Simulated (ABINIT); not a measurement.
Input of an ABINIT 10.8.3 (patched build) run:

File run.abi:

```
# Pseudopotentials
pp_dirpath "./"
pseudos "Ta.upf, N.upf"

# Structure
acell 5.9097083415 5.9097083415 5.9097083415
rprim
     0.0000000000     0.7071067812     0.7071067812
     0.7071067812     0.0000000000     0.7071067812
     0.7071067812     0.7071067812     0.0000000000
ntypat 2
znucl 73 7
natom 2
typat 1 2
xred
     0.5000000000     0.5000000000     0.5000000000
     0.0000000000     0.0000000000     0.0000000000

# Plane-wave basis
ecut 979.609905 eV

# k points
kptopt 1
ngkpt 8 8 8
nshiftk 1
shiftk 0.0 0.0 0.0

# Exchange and correlation
ixc -116133

# Bands and occupations
nband 13
occopt 3
tsmear 0.05 eV

# SCF cycle
nstep 100
tolvrs 1.0e-10

# Output
iomode 3
prtwf 0
prtden 0
prteig 0
prtebands 0
enunit 1
```

Potentials or basis: PseudoDojo NC SR PBEsol v0.4.1 standard.

The run is started by

```console
$ abinit run.abi > log 2>&1
```

Question: Estimate the pressure.

Answer: -11.2 GPa.

Question: Estimate the band gap on the k mesh.

Answer: None (metal or under the smearing width).

Caveat: the cutoff is short for stress, so the pressure is rough. The run has no spin-orbit coupling, so splittings on Ta are missing.

The PBEsol single point behind this (2 atoms in its input) took 19 s of wall time on one thread of Arm Neoverse V1. The host was shared with other jobs, which can slow a run.
